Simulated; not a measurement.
**Sr: a listed cell, distorted in several ways**

A set of self-consistent runs on Sr under moves of single atoms, random distortions, further strains and shifts, distortions that keep the symmetry, other functionals, to map its energy surface near the listed cell.

Computed with an electronic-structure code (DFT PBEsol, scalar-relativistic, plane waves, PAW, unless a step's input says otherwise).

### Step 1. The structure to begin with

It takes space group P6_3/mmc (No. 194, hexagonal). Conventional cell: a = 4.301 Å, b = 4.301 Å, c = 14.185 Å, α = 90.00°, β = 90.00°, γ = 120.00°. Sr (site symmetry -3m) has 12 Sr at 4.30 to 4.33 Å as nearest neighbours. Around Sr (site symmetry -6m2) lie 12 Sr at 4.30 to 4.33 Å.

As a file:

```xyz
4
Lattice="4.3012 0.0000 0.0000 -2.1506 3.7250 0.0000 0.0000 0.0000 14.1848" Properties=species:S:1:pos:R:3 pbc="T T T"
Sr    0.0000    0.0000   14.1848
Sr    0.0000    2.4833    3.5462
Sr    0.0000    0.0000    7.0924
Sr    2.1506    1.2417   10.6386
```

The structure comes from the Materials Project (structure only).

### Step 2. A change within a subgroup

The change: strain xx, yy, zz, yz, xz, xy = +1.1, +1.1, +7.1, +0.0, +0.0, +0.0 %; atoms moved by 0.15 Å root mean square, at most 0.23 Å.

Input file input.yaml:

```yaml
crystal:
  lattice:
    - [4.3501086325, 0.0, 0.0]
    - [-2.1750543163, 3.767304585, 0.0]
    - [0.0, 0.0, 15.1971950924]
  atoms:
    - { symbol: Sr, position: [0.0, 0.0, 0.002849415] }
    - { symbol: Sr, position: [0.33333333, 0.66666667, 0.2658831911] }
    - { symbol: Sr, position: [0.0, 0.0, 0.488241483] }
    - { symbol: Sr, position: [0.66666667, 0.33333333, 0.7430259109] }
basis:
  ecutwfc: 420
kpoints:
  mp_grid: { grid: [12, 12, 4] }
hamiltonian:
  xc: pbesol
scf:
  occupations: { method: gaussian, width: 0.1 }
output:
  forces: true
  stress: true
  eigenvalues: true
```

Log (excerpt; [...] marks lines left out):

```text
Warning: RAYON_NUM_THREADS=1 ignored (pool sized by the plan → 1); use --threads N
[...]
Pseudopotentials: kind: paw
Pseudopotential: Sr, paw, valence charge 10, recommended cutoff 420 eV (normal), Sr.paw
Functional definition: PBEsol
[...]
Crystal: 4 atoms, lattice volume = 249.054 Å³
Basis set: ecut = 420 eV, 4917 PW (Γ), exchange–correlation on 60×60×216 points (8 copies of the dense FFT grid, shifted against one another)
Bands: 24, of which v1, the nominal top of the filled ones, is band 20 counted from 1 (19 counted from 0)
Symmetry: 6 space group operations
Space group: P3m1 (ITA 156), of the structure as read, at distance tolerance 6.3e-5 Å
k-points: 69 of 576 (time reversal used)
[...]
SCF iter   1: F=—  HF=-13968.538878 eV  |F-HF|=—  |Δ(HF+E_count)|=         —  Δρ=1.47e-3  dr2=2.61e-2  ethr=1.77e-3  ⟨swp⟩=8.9  Hψ=8775  notcnv=0
[...]
SCF iter   7: F=-13968.538428 eV  HF=-13968.538428 eV  |F-HF|=2.35e-9  |Δ(HF+E_count)|=   1.04e-8  Δρ=1.27e-6  dr2=8.04e-9  ethr=2.50e-10  ⟨swp⟩=4.7  Hψ=5826  notcnv=0
[...]
SCF converged after 7 iterations
Free energy (F): -13968.538428 eV
[...]
E sigma→0 (E₀):  -13968.526386 eV
Entropy (-TS):   -0.024086 eV (-6.021 meV/atom)
Fermi energy:    4.166699 eV
[...]
--- Forces (eV/Å), atoms counted from 1 ---
  atom   1  Sr    -0.00000000    -0.00000000    -0.00583694
  atom   2  Sr     0.00000000     0.00000000    -0.27163328
  atom   3  Sr     0.00000000    -0.00000000     0.24511000
  atom   4  Sr    -0.00000000    -0.00000000     0.03235908
[...]
--- Stress (GPa, compression-positive) ---
       -1.222767       0.000000      -0.000000
       -0.000000      -1.222767       0.000000
       -0.000000       0.000000      -2.036861
  P = ⅓ Tr σ = -1.4941 GPa (-14.941 kbar)
--- Band table (eV; the first three rows and the last of 69) ---
  k-point 0: bands = ["-32.6994", "-32.6688", "-32.5145", "-32.4747", "-14.6811", "-14.6336", "-14.6137", "-14.6137", "-14.5837", "-14.5837", "-14.5370", "-14.4395", "-14.4395", "-14.4231", "-14.3995", "-14.3995", "0.7080", "1.4241", "1.5413", "2.8810", "3.9261", "5.0403", "5.2776", "6.1856"]
[...]
```

Run time: 19 s. Hardware: 1 thread of an x86-64 CPU, shared host; peak memory 0.65 GiB.

### Step 3. Another functional, on a distorted cell: r2SCAN

Against the listed cell: strain xx, yy, zz, yz, xz, xy = +3.3, +3.3, +1.8, +0.0, +0.0, +0.0 %.

Input file input.yaml:

```yaml
crystal:
  lattice:
    - [4.4440469267, 0.0, 0.0]
    - [-2.2220234634, 3.8486575341, 0.0]
    - [0.0, 0.0, 14.4431298385]
  atoms:
    - { symbol: Sr, position: [0.0, 0.0, 0.0] }
    - { symbol: Sr, position: [0.33333333, 0.66666667, 0.25] }
    - { symbol: Sr, position: [0.0, 0.0, 0.5] }
    - { symbol: Sr, position: [0.66666667, 0.33333333, 0.75] }
basis:
  ecutwfc: 500
kpoints:
  mp_grid: { grid: [12, 12, 4] }
hamiltonian:
  xc: r2scan
scf:
  occupations: { method: gaussian, width: 0.1 }
output:
  forces: true
  stress: true
  eigenvalues: true
```

Log (excerpt; [...] marks lines left out):

```text
Warning: RAYON_NUM_THREADS=1 ignored (pool sized by the plan → 1); use --threads N
[...]
[... 1 set-up line as earlier in the session ...]
Pseudopotential: Sr, paw, valence charge 10, recommended cutoff 500 eV (meta_gga), Sr.paw
Functional definition: r2SCAN
[...]
Crystal: 4 atoms, lattice volume = 247.030 Å³
Basis set: ecut = 500 eV, 6251 PW (Γ), exchange–correlation on 144×144×432 points (64 copies of the dense FFT grid, shifted against one another)
Bands: 24, of which v1, the nominal top of the filled ones, is band 20 counted from 1 (19 counted from 0)
Symmetry: 24 space group operations
Space group: P63/mmc (ITA 194), of the structure as read, at distance tolerance 6.3e-5 Å
k-points: 57 of 576
[...]
SCF iter   1: F=—  HF=-14220.326508 eV  |F-HF|=—  |Δ(HF+E_count)|=         —  Δρ=2.56e-3  dr2=3.03e-2  dr2_τ=7.73e-3  ethr=1.77e-3  ⟨swp⟩=8.1  Hψ=7185  notcnv=0
[...]
SCF iter   7: F=-14220.399012 eV  HF=-14220.399012 eV  |F-HF|=9.88e-10  |Δ(HF+E_count)|=   5.71e-7  Δρ=3.28e-6  dr2=2.16e-8  dr2_τ=2.13e-9  ethr=2.50e-10  ⟨swp⟩=9.6  Hψ=7563  notcnv=0
[...]
SCF converged after 7 iterations
Free energy (F): -14220.399012 eV
[...]
E sigma→0 (E₀):  -14220.385533 eV
Entropy (-TS):   -0.026958 eV (-6.739 meV/atom)
Fermi energy:    4.331352 eV
[...]
--- Forces (eV/Å), atoms counted from 1 ---
  atom   1  Sr     0.00000000     0.00000000     0.00000000
  atom   2  Sr    -0.00000000     0.00000000     0.00000000
  atom   3  Sr    -0.00000000     0.00000000     0.00000000
  atom   4  Sr    -0.00000000    -0.00000000     0.00000000
[...]
--- Stress (GPa, compression-positive) ---
       -0.919759      -0.000000      -0.000000
       -0.000000      -0.919759       0.000000
       -0.000000       0.000000      -0.739130
  P = ⅓ Tr σ = -0.8595 GPa (-8.595 kbar)
--- Band table (eV; the first three rows and the last of 57) ---
[... band rows left out ...]
[...]
```

Wall time 22 s (1 thread of an x86-64 CPU, shared host); peak memory 1.2 GiB.

### Step 4. Another functional, on a distorted cell: r2SCAN

What differs from the listed cell: strain xx, yy, zz, yz, xz, xy = -2.4, -2.4, +6.6, +0.0, +0.0, +0.0 %.

Edit input.yaml of step 3 so:

```diff
@@ -2,5 +2,5 @@
   lattice:
-    - [4.4440469267, 0.0, 0.0]
-    - [-2.2220234634, 3.8486575341, 0.0]
-    - [0.0, 0.0, 14.4431298385]
+    - [4.1985342056, 0.0, 0.0]
+    - [-2.0992671028, 3.6360372807, 0.0]
+    - [0.0, 0.0, 15.1228666137]
   atoms:
```

Log (excerpt; [...] marks lines left out):

```text
Warning: RAYON_NUM_THREADS=1 ignored (pool sized by the plan → 1); use --threads N
[...]
[... 3 set-up lines as earlier in the session ...]
[...]
Crystal: 4 atoms, lattice volume = 230.866 Å³
Basis set: ecut = 500 eV, 5893 PW (Γ), exchange–correlation on 128×128×480 points (64 copies of the dense FFT grid, shifted against one another)
Bands: 24, of which v1, the nominal top of the filled ones, is band 20 counted from 1 (19 counted from 0)
[... 1 set-up line as earlier in the session ...]
Space group: P63/mmc (ITA 194), of the structure as read, at distance tolerance 6.1e-5 Å
k-points: 57 of 576
[...]
SCF iter   1: F=—  HF=-14220.279801 eV  |F-HF|=—  |Δ(HF+E_count)|=         —  Δρ=2.93e-3  dr2=4.08e-2  dr2_τ=8.12e-3  ethr=1.77e-3  ⟨swp⟩=8.3  Hψ=7278  notcnv=0
[...]
SCF iter   7: F=-14220.359299 eV  HF=-14220.359299 eV  |F-HF|=4.16e-9  |Δ(HF+E_count)|=   7.93e-7  Δρ=2.77e-6  dr2=2.67e-8  dr2_τ=1.09e-9  ethr=2.50e-10  ⟨swp⟩=9.3  Hψ=8038  notcnv=0
[...]
SCF converged after 7 iterations
Free energy (F): -14220.359299 eV
[...]
E sigma→0 (E₀):  -14220.347316 eV
Entropy (-TS):   -0.023967 eV (-5.992 meV/atom)
Fermi energy:    4.764378 eV
[...]
--- Forces (eV/Å), atoms counted from 1 ---
  atom   1  Sr    -0.00000000     0.00000000     0.00000000
  atom   2  Sr     0.00000000     0.00000000     0.00000000
  atom   3  Sr    -0.00000000    -0.00000000     0.00000000
  atom   4  Sr     0.00000000    -0.00000000     0.00000000
[...]
--- Stress (GPa, compression-positive) ---
        0.602406       0.000000       0.000000
        0.000000       0.602406       0.000000
        0.000000       0.000000      -1.613318
  P = ⅓ Tr σ = -0.1362 GPa (-1.362 kbar)
--- Band table (eV; the first three rows and the last of 57) ---
[... band rows left out ...]
[...]
```

Wall time 21 s (1 thread of an x86-64 CPU, shared host); peak memory 1.1 GiB.

### Step 5. Random moves and strain, cell strained

What differs from the listed cell: strain xx, yy, zz, yz, xz, xy = -0.5, -1.0, +1.9, +2.4, +3.0, +1.6 %; atoms moved by 0.03 Å root mean square, at most 0.04 Å.

Input file input.yaml:

```yaml
crystal:
  lattice:
    - [4.2796549119, 0.068690227, 0.1290361183]
    - [-2.0803399745, 3.6531337527, 0.024806287]
    - [0.4255447257, 0.3401520841, 14.4540521531]
  atoms:
    - { symbol: Sr, position: [-0.0066239478, -0.0047061011, -0.0014649459] }
    - { symbol: Sr, position: [0.3357610001, 0.6697969118, 0.2499598162] }
    - { symbol: Sr, position: [-0.0001925722, -0.0040027363, 0.4988981182] }
    - { symbol: Sr, position: [0.6710555199, 0.3389119256, 0.7526063065] }
basis:
  ecutwfc: 420
kpoints:
  mp_grid: { grid: [10, 10, 4] }
hamiltonian:
  xc: pbesol
scf:
  occupations: { method: gaussian, width: 0.1 }
output:
  forces: true
  stress: true
  eigenvalues: true
```

Log (excerpt; [...] marks lines left out):

```text
Warning: RAYON_NUM_THREADS=1 ignored (pool sized by the plan → 1); use --threads N
[...]
[... 3 set-up lines as earlier in the session ...]
[...]
Crystal: 4 atoms, lattice volume = 227.715 Å³
Basis set: ecut = 420 eV, 4433 PW (Γ), exchange–correlation on 60×60×200 points (8 copies of the dense FFT grid, shifted against one another)
Bands: 24, of which v1, the nominal top of the filled ones, is band 20 counted from 1 (19 counted from 0)
Symmetry: 1 space group operations
Space group: P1 (ITA 1), of the structure as read, at distance tolerance 6.1e-5 Å
k-points: 204 of 400 (time reversal used)
[...]
SCF iter   1: F=—  HF=-13968.764060 eV  |F-HF|=—  |Δ(HF+E_count)|=         —  Δρ=1.59e-3  dr2=1.11e-2  ethr=1.77e-3  ⟨swp⟩=8.8  Hψ=25716  notcnv=0
[...]
SCF iter   6: F=-13968.763509 eV  HF=-13968.763509 eV  |F-HF|=1.33e-8  |Δ(HF+E_count)|=   7.76e-8  Δρ=2.38e-6  dr2=3.03e-8  ethr=2.50e-10  ⟨swp⟩=9.2  Hψ=27065  notcnv=0
[...]
SCF converged after 6 iterations
Free energy (F): -13968.763509 eV
[...]
E sigma→0 (E₀):  -13968.749835 eV
Entropy (-TS):   -0.027349 eV (-6.837 meV/atom)
Fermi energy:    4.753037 eV
[...]
--- Forces (eV/Å), atoms counted from 1 ---
  atom   1  Sr     0.00855937     0.00642546     0.03926375
  atom   2  Sr     0.00055654    -0.00936360    -0.01834741
  atom   3  Sr    -0.00789463     0.00772531     0.03263595
  atom   4  Sr    -0.00122209    -0.00478824    -0.05355198
[...]
--- Stress (GPa, compression-positive) ---
       -0.808184      -0.258782      -0.271837
       -0.258782      -0.698350      -0.221681
       -0.271837      -0.221681      -1.221913
  P = ⅓ Tr σ = -0.9095 GPa (-9.095 kbar)
--- Band table (eV; the first three rows and the last of 204) ---
[... band rows left out ...]
[...]
```

It took 43 s on 1 thread of an x86-64 CPU, shared host; peak memory 1.1 GiB.

(Part 1 of 2 ends here.)
